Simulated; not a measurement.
The system is FeB2.

```
Fe B
1.0
     3.04500    0.00000    0.00000
    -1.52250    2.63705    0.00000
     0.00000    0.00000    3.03500
Fe B
1 2
Direct
  0.00000 0.00000 0.00000
  0.66667 0.33333 0.50000
  0.33333 0.66667 0.50000
```

Alike in all runs: program unnamed; functional PBEsol; potentials or basis built-in PAW; cutoff 420 eV (not typed: the program's choice for these potentials); k mesh 8 × 8 × 7; occupations fermi-dirac, width 0.05 eV.

The same cell was started in several ways:

```csv
start,free energy over the lowest (meV/atom),net moment (μB),site or absolute moments (μB),gap
"collinear spin, ferromagnetic start of up to 4.5 μB; fixed moment 4.5",576.0,4.50,Fe +3.51; B +0.21,-
"collinear spin, ferromagnetic start of up to 2.2 μB; fixed moment 2.2",0.0,2.20,Fe +2.04; B +0.05,-
"collinear spin, ferromagnetic start of up to 6 μB; fixed moment 6",2194.2,6.00,Fe +3.99; B +0.40,-
"collinear spin, ferromagnetic start of up to 3 μB; fixed moment 3",28.4,3.00,Fe +2.65; B +0.10,-
"collinear spin, ferromagnetic start of up to 0.8 μB; fixed moment 0.8",17.3,0.80,Fe +0.81; B -0.01,-
"collinear spin, program default start; fixed moment 0",38.3,0.00,-,-
"collinear spin, ferromagnetic start of up to 3.8 μB; fixed moment 3.8",190.0,3.80,Fe +3.18; B +0.15,-
"collinear spin, ferromagnetic start of up to 1.5 μB; fixed moment 1.5",5.2,1.50,Fe +1.44; B +0.01,-
```

All polarised runs hold their moment fixed, so the table maps the energy against it. A still lower state may exist.

Caveats: the cell is far from rest, so the order of the states can change on relaxing; the total moment is fixed, so each spin has its own Fermi level; a cell with one magnetic atom can't hold antiferromagnetic order, which such compounds often take (some runs).

Cost: 8 timed runs behind this (PBEsol single point; inputs of 3 atoms) took 2.6 to 5.1 s of wall time each (median 3.7 s), on 2 threads of Intel Xeon at 2.5 GHz (Skylake/Cascade Lake). Launch command: `dft run input.yaml --threads 2 --pin off --max-ram 5632MiB --backend cpu --events-out ev --progress --plain --runs-dir out`. The hosts were shared, and the program was a development build.
